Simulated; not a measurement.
The system is Cr3SnN.

```xyz
5
Lattice="3.9369 0.0000 0.0000 0.0000 3.9369 0.0000 0.0000 0.0000 3.9369" Properties=species:S:1:pos:R:3 pbc="T T T"
Sn    0.0000    0.0000    0.0000
Cr    1.9684    1.9684    0.0000
Cr    0.0000    1.9684    1.9684
Cr    1.9684    0.0000    1.9684
N     1.9684    1.9684    1.9684
```

The cell comes from a database or a generator and needn't be the stable form of this composition.

Alike in all runs: program unnamed; functional PBEsol; potentials or basis built-in PAW; cutoff 420 eV (not typed: the program's choice for these potentials); k mesh 6 × 6 × 6; occupations fermi-dirac, width 0.05 eV.

Starts and where they ended:

| start | free energy over the lowest (meV/atom) | net moment (μB) | site or absolute moments (μB) | gap |
| --- | --- | --- | --- | --- |
| collinear spin, ferromagnetic start of up to 6 μB; fixed moment 18 | 4257.0 | 18.00 | Sn +1.02; Cr +3.37; N +0.85 | - |
| collinear spin, ferromagnetic start of up to 1.5 μB; fixed moment 4.5 | 24.0 | 4.50 | Sn -0.04; Cr +1.22; N -0.09 | - |
| collinear spin, ferromagnetic start of up to 0.73 μB; fixed moment 2.2 | 0.3 | 2.20 | Sn -0.04; Cr +0.62; N -0.05 | - |
| collinear spin, ferromagnetic start of up to 4.5 μB; fixed moment 13.5 | 1503.6 | 13.50 | Sn +0.38; Cr +3.01; N +0.15 | - |
| collinear spin, ferromagnetic start of up to 2.27 μB; fixed moment 6.8 | 142.5 | 6.80 | Sn -0.06; Cr +1.81; N -0.07 | - |
| collinear spin, ferromagnetic start of up to 3 μB; fixed moment 9 | 327.1 | 9.00 | Sn -0.04; Cr +2.32; N -0.03 | - |
| collinear spin, program default start; fixed moment 0 | 0.0 | 0.00 | - | - |
| collinear spin, ferromagnetic start of up to 3.73 μB; fixed moment 11.2 | 663.3 | 11.20 | Sn +0.00; Cr +2.77; N +0.03 | - |

All polarised runs hold their moment fixed, so the table maps the energy against it. A still lower state may exist.

Caveats: the total moment is fixed, so each spin has its own Fermi level.

Run times: 8 timed runs behind this (PBEsol single point; inputs of 5 atoms) needed 2.4 to 6 s of wall time each (median 3.4 s), on 2 threads of Arm Neoverse V2. Launch command: `dft run input.yaml --threads 2 --pin off --max-ram 5632MiB --backend cpu --events-out ev --progress --plain --runs-dir out`. The hosts were shared with other jobs. The program was a development build.
